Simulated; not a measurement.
# TiO2: lattice vibrations and screening, part 4 of 4

Aim: for TiO2, relax the cell, relax to small forces and stress, get the zone-centre modes and read the electric field gradients at the nuclei.

DFT PBE, scalar-relativistic, plane waves, PAW. The steps go on from the part before.

## 6. Electric field gradients at the nuclei

Input file input.yaml:

```yaml
crystal:
  lattice:
    - [4.5790920759, 0.0, 0.0]
    - [0.0, 5.5738876935, 0.0]
    - [0.0, 0.0, 4.9232950312]
  atoms:
    - { symbol: Ti, position: [0.5, 0.6774257697, 0.75] }
    - { symbol: Ti, position: [0.0, 0.8225742303, 0.25] }
    - { symbol: Ti, position: [0.5, 0.3225742303, 0.25] }
    - { symbol: Ti, position: [0.0, 0.1774257697, 0.75] }
    - { symbol: O, position: [0.7288757652, 0.6195121995, 0.08096947] }
    - { symbol: O, position: [0.2288757652, 0.8804878005, 0.91903053] }
    - { symbol: O, position: [0.7711242348, 0.8804878005, 0.58096947] }
    - { symbol: O, position: [0.2711242348, 0.6195121995, 0.41903053] }
    - { symbol: O, position: [0.7288757652, 0.3804878005, 0.58096947] }
    - { symbol: O, position: [0.2288757652, 0.1195121995, 0.41903053] }
    - { symbol: O, position: [0.7711242348, 0.1195121995, 0.08096947] }
    - { symbol: O, position: [0.2711242348, 0.3804878005, 0.91903053] }
basis:
  ecutwfc: 420
kpoints:
  mp_grid: { grid: [6, 4, 6] }
hamiltonian:
  xc: pbe
scf:
  occupations: { method: fixed }
output:
  forces: true
  stress: true
  eigenvalues: true
  efg: {}
checkpoint:
  read: start.run
  write: ck
  compress: false
  write_wavefunctions: false
  write_every: 100000
```

Launch:

```console
> dft run input.yaml --threads 4 --pin off --max-ram 10240MiB --backend cpu --events-out ev --progress --plain --runs-dir out
```

The log of the run:

```text
Warning: RAYON_NUM_THREADS=4 ignored (pool sized by the plan → 4); use --threads N
Engine: dft, aarch64-unknown-linux-gnu
Pseudopotentials: kind: paw
Pseudopotential: Ti, paw, valence charge 12, recommended cutoff 420 eV (normal), Ti.paw
Pseudopotential: O, paw, valence charge 6, recommended cutoff 420 eV (normal), O.paw
Functional definition: PBE
  parameter kappa = 0.804
  parameter beta = 0.06672455060314922
  exchange = pbe_x(kappa = kappa, mu = beta*pi^2/3)
  correlation = pbe_c(beta = beta)
Crystal: 12 atoms, lattice volume = 125.659 Å³
Basis set: ecut = 420 eV, 2461 PW (Γ), exchange–correlation on 64×80×72 points (8 copies of the dense FFT grid, shifted against one another)
Bands: 60, of which v1, the nominal top of the filled ones, is band 48 counted from 1 (47 counted from 0)
Symmetry: 8 space group operations
Space group: Pbcn (ITA 60), of the structure as read, at distance tolerance 5.0e-5 Å
k-points: 48 of 144
Non-local potential: Ti, projectors of the file, l = 0: 3, l = 1: 2, l = 2: 3, l = 3: 1
Non-local potential: O, projectors of the file, l = 0: 2, l = 1: 2, l = 2: 1
PAW form: soft (Blöchl's): semilocal exchange-correlation on the pseudo side does not see the compensation charge
PAW one-centre angular grid: Ti, 590 points (default); XC on 64 Gauss nodes
PAW one-centre angular grid: O, 110 points (default); XC on 64 Gauss nodes
Initial density: read from a saved state, or passed on in memory by an earlier SCF of this step, an earlier step, the calling program or the single point that the run made first
Initial wavefunctions: pseudopotential atomic-orbital guess
Functional: x = pbe(κ = 0.804, μ = 0.2195149727645171), c = pbe(β = 0.06672455060314922)
iter 1 solved again at ethr=3.68e-9 eV; its pass at ethr=3.10e-3 eV (dr2=3.53e-6 eV) is discarded
SCF iter   1: F=—  HF=-14554.673738 eV  |F-HF|=—  |Δ(HF+E_count)|=         —  Δρ=1.86e-7  dr2=3.03e-11  ethr=3.68e-9  ⟨swp⟩=4.0  Hψ=17817  notcnv=0  defer=469
eigensolver tolerance schedule: the retry pair's looser diagonalisation over-reported the residual by 116424.07 of it (diagonalisation noise at 0.16 of the residual, at the tolerance the schedule requests for it); recorded, not acted on — ethr = c·dr2/N_el stays at c = 1.0e-1
preconditioner: auto → Resta (q_TF=auto, 2.609 Å⁻¹)  ε∞=8.9  [insulator: Δε(μ)=2.621 eV  Ē_g=9.450 eV  n_scr=34 (ndim 8)  ℏωp=26.5 eV  f_vac=0.018  ε∞_Penn≈8.9]
SCF iter   2: F=-14554.673738 eV  HF=-14554.673738 eV  |F-HF|=3.64e-11  |Δ(HF+E_count)|=  2.49e-10  Δρ=2.14e-7  dr2=5.22e-11  ethr=1.00e-12  ⟨swp⟩=10.2  Hψ=11061  notcnv=0
SCF 1 converged in 2 iterations: F = -14554.673738 eV  dr2 = 5.22e-11
SCF converged after 2 iterations
Free energy (F): -14554.673738 eV
Harris-Foulkes:  -14554.673738 eV  (|F-HF|=3.64e-11)
Internal energy: -14554.673738 eV  (E = F + TS)
E sigma→0 (E₀):  -14554.673738 eV
Fermi energy:    8.665204 eV
--- Per-component energies (eV) ---
  E_band       = -781.275789
  E_kinetic    = 2489.073627
  E_local      = -6054.581504  (includes V_loc(G=0)·N_el)
  E_nonlocal   = 393.842638
  E_hartree    = 2294.040211
  E_xc         = -984.210153
  E_vxc        = -1246.357108  (∫ρ·V_xc dr)
  E_paw        = -5443.742428  (= ΣΔE_a)
  E_vpaw       = -951.353740  (= ΣTr[D̂ρ^β])
  E_aug_tail   = 0.019879  (compensation charges beyond the density's cutoff)
  E_ewald      = -7249.116007
  E_smearing   = -0.000000  (= −TS)
  E_closure    = 0.000000  (closes the sum)
  Σ components = -14554.673738   (vs F -14554.673738, Δ=0.00e0)
--- Forces (eV/Å), atoms counted from 1 ---
  atom   1  Ti     0.00000000     0.00002598     0.00000000
  atom   2  Ti     0.00000000    -0.00002598     0.00000000
  atom   3  Ti     0.00000000    -0.00002598     0.00000000
  atom   4  Ti     0.00000000     0.00002598     0.00000000
  atom   5  O      0.00007013     0.00013543    -0.00042445
  atom   6  O      0.00007013    -0.00013543     0.00042445
  atom   7  O     -0.00007013    -0.00013543    -0.00042445
  atom   8  O     -0.00007013     0.00013543     0.00042445
  atom   9  O      0.00007013    -0.00013543    -0.00042445
  atom  10  O      0.00007013     0.00013543     0.00042445
  atom  11  O     -0.00007013     0.00013543    -0.00042445
  atom  12  O     -0.00007013    -0.00013543     0.00042445
  max |Σ_I F_I| component: 1.37e-17 eV/Å
--- Stress (GPa, compression-positive) ---
        0.001730       0.000000       0.000000
        0.000000       0.004927       0.000000
        0.000000       0.000000      -0.001171
  P = ⅓ Tr σ = 0.0018 GPa (0.018 kbar)
--- PAW observables at the nuclei: V_zz in 10²¹ V/m², potentials from the cell's mean, atoms counted from 1 ---
  atom   1  Ti V_zz =    +3.178553   η = 0.2799   by run symmetry: allowed
            electrostatic potential = -2526.988886 V   contact ρ = none
  atom   2  Ti V_zz =    +3.178553   η = 0.2799   by run symmetry: allowed
            electrostatic potential = -2526.988886 V   contact ρ = none
  atom   3  Ti V_zz =    +3.178553   η = 0.2799   by run symmetry: allowed
            electrostatic potential = -2526.988886 V   contact ρ = none
  atom   4  Ti V_zz =    +3.178553   η = 0.2799   by run symmetry: allowed
            electrostatic potential = -2526.988886 V   contact ρ = none
  atom   5  O  V_zz =    -2.826893   η = 0.5824   by run symmetry: allowed
            electrostatic potential = -624.698059 V   contact ρ = none
  atom   6  O  V_zz =    -2.826893   η = 0.5824   by run symmetry: allowed
            electrostatic potential = -624.698059 V   contact ρ = none
  atom   7  O  V_zz =    -2.826893   η = 0.5824   by run symmetry: allowed
            electrostatic potential = -624.698059 V   contact ρ = none
  atom   8  O  V_zz =    -2.826893   η = 0.5824   by run symmetry: allowed
            electrostatic potential = -624.698059 V   contact ρ = none
  atom   9  O  V_zz =    -2.826893   η = 0.5824   by run symmetry: allowed
            electrostatic potential = -624.698059 V   contact ρ = none
  atom  10  O  V_zz =    -2.826893   η = 0.5824   by run symmetry: allowed
            electrostatic potential = -624.698059 V   contact ρ = none
  atom  11  O  V_zz =    -2.826893   η = 0.5824   by run symmetry: allowed
            electrostatic potential = -624.698059 V   contact ρ = none
  atom  12  O  V_zz =    -2.826893   η = 0.5824   by run symmetry: allowed
            electrostatic potential = -624.698059 V   contact ρ = none
--- Band table (eV; the first three rows and the last of 48) ---
  k-point 0: bands = ["-47.7255", "-47.7050", "-47.7005", "-47.6942", "-24.1495", "-24.0818", "-24.0494", "-23.9923", "-23.9915", "-23.9894", "-23.9689", "-23.9420", "-23.9053", "-23.8844", "-23.8742", "-23.8645", "-9.0361", "-7.8500", "-7.7436", "-7.5549", "-7.5010", "-7.4504", "-7.3086", "-7.2135", "3.7704", "3.9100", "4.3816", "4.3966", "4.7925", "4.8968", "5.0236", "5.3389", "5.6270", "5.6869", "6.2064", "6.2894", "6.3566", "6.4742", "6.5269", "6.9668", "7.1283", "7.1324", "7.7962", "8.0657", "8.1718", "8.2436", "8.6578", "8.6652", "11.3331", "11.3436", "11.4666", "11.5018", "11.5884", "11.9622", "12.2342", "12.3769", "12.4537", "12.6663", "13.0707", "13.3226"]
  k-point 1: bands = ["-47.7234", "-47.7047", "-47.7008", "-47.6963", "-24.1336", "-24.0961", "-24.0427", "-24.0394", "-23.9703", "-23.9680", "-23.9479", "-23.9359", "-23.9086", "-23.8950", "-23.8894", "-23.8687", "-8.9420", "-7.8579", "-7.7628", "-7.6325", "-7.4270", "-7.4161", "-7.3866", "-7.2442", "3.8688", "4.1387", "4.3410", "4.3907", "4.4123", "4.9347", "5.1427", "5.2492", "5.5959", "5.7113", "6.1480", "6.3863", "6.3920", "6.6658", "6.6958", "6.7078", "7.0217", "7.5282", "7.6500", "7.8486", "7.9565", "8.3105", "8.5476", "8.6273", "11.4100", "11.4436", "11.4516", "11.5122", "11.7226", "11.8902", "12.3122", "12.3227", "12.5724", "12.7349", "13.0086", "13.3469"]
  k-point 2: bands = ["-47.7177", "-47.7039", "-47.7021", "-47.7016", "-24.1128", "-24.0901", "-24.0859", "-24.0152", "-23.9733", "-23.9408", "-23.9315", "-23.9255", "-23.9191", "-23.9152", "-23.9109", "-23.8797", "-8.6813", "-7.9879", "-7.7842", "-7.7168", "-7.4793", "-7.3578", "-7.3565", "-7.3262", "4.0006", "4.0072", "4.4391", "4.4669", "4.7453", "4.7719", "5.0518", "5.2239", "5.5080", "5.8531", "6.0869", "6.1967", "6.4718", "6.6573", "6.8327", "6.8611", "6.9359", "7.2441", "7.5439", "7.7650", "7.9499", "8.3720", "8.4188", "8.5043", "11.3468", "11.3919", "11.5832", "11.6356", "12.0396", "12.0469", "12.2683", "12.4348", "12.6690", "12.7972", "12.8849", "13.3013"]
  k-point 47: bands = ["-47.7062", "-47.7062", "-47.7062", "-47.7062", "-24.1057", "-24.1057", "-24.1057", "-24.1057", "-23.9310", "-23.9310", "-23.9310", "-23.9310", "-23.8901", "-23.8901", "-23.8901", "-23.8901", "-7.9858", "-7.9858", "-7.9858", "-7.9858", "-7.4529", "-7.4529", "-7.4529", "-7.4529", "4.3294", "4.3294", "4.3294", "4.3294", "4.8721", "4.8721", "4.8721", "4.8721", "5.9938", "5.9938", "5.9938", "5.9938", "6.8999", "6.8999", "6.8999", "6.8999", "7.4204", "7.4204", "7.4204", "7.4204", "7.8853", "7.8853", "7.8853", "7.8853", "11.6898", "11.6898", "11.6898", "11.6898", "12.1339", "12.1339", "12.1339", "12.1339", "12.5397", "12.5397", "12.5397", "12.5397"]
```

Wall time 4.1 s (4 threads of Arm Neoverse V1, shared host); peak memory 0.64 GiB.

Field gradients at the distinct sites:

| atom | V_zz (10²¹ V/m²) | η |
| --- | --- | --- |
| Ti1 | 3.18 | 0.28 |
| O5 | -2.83 | 0.58 |

## 7. Outcome

The summary covers parts 1 to 4. Changes of volume or cell count from the first structure of part 1.

| quantity | value |
| --- | --- |
| relaxed cell | a = 4.579 Å, b = 5.574 Å, c = 4.923 Å, α = 90.00°, β = 90.00°, γ = 90.00° |
| space group (0.01 Å) | Pbcn (No. 60) |
| volume | 10.47 Å³/atom |
| formation energy (elements from runs with the same settings, not shown) | -3.02 eV/atom |
| optical modes at Γ (without the LO field) | 129 to 788 cm⁻¹ |
| ε∞, principal values | 6.38, 7.59, 8.11 |
| ε0 with the ions free | 31.0, 100.1, 124.7 |
| mean Born charges | Ti +6.22, O -3.11 e |
| LO modes for q along x | 280, 452, 810 cm⁻¹ |
| largest V_zz, in size | 3.18 ×10²¹ V/m² at Ti |

The relaxed volume is 2.0 % larger than at the start. No zone-centre mode is imaginary. That tests stability at Γ alone. Ti1 feels the strongest gradient, 3.18 ×10²¹ V/m². η reaches 0.58, at a site without such an axis as would force it to zero.
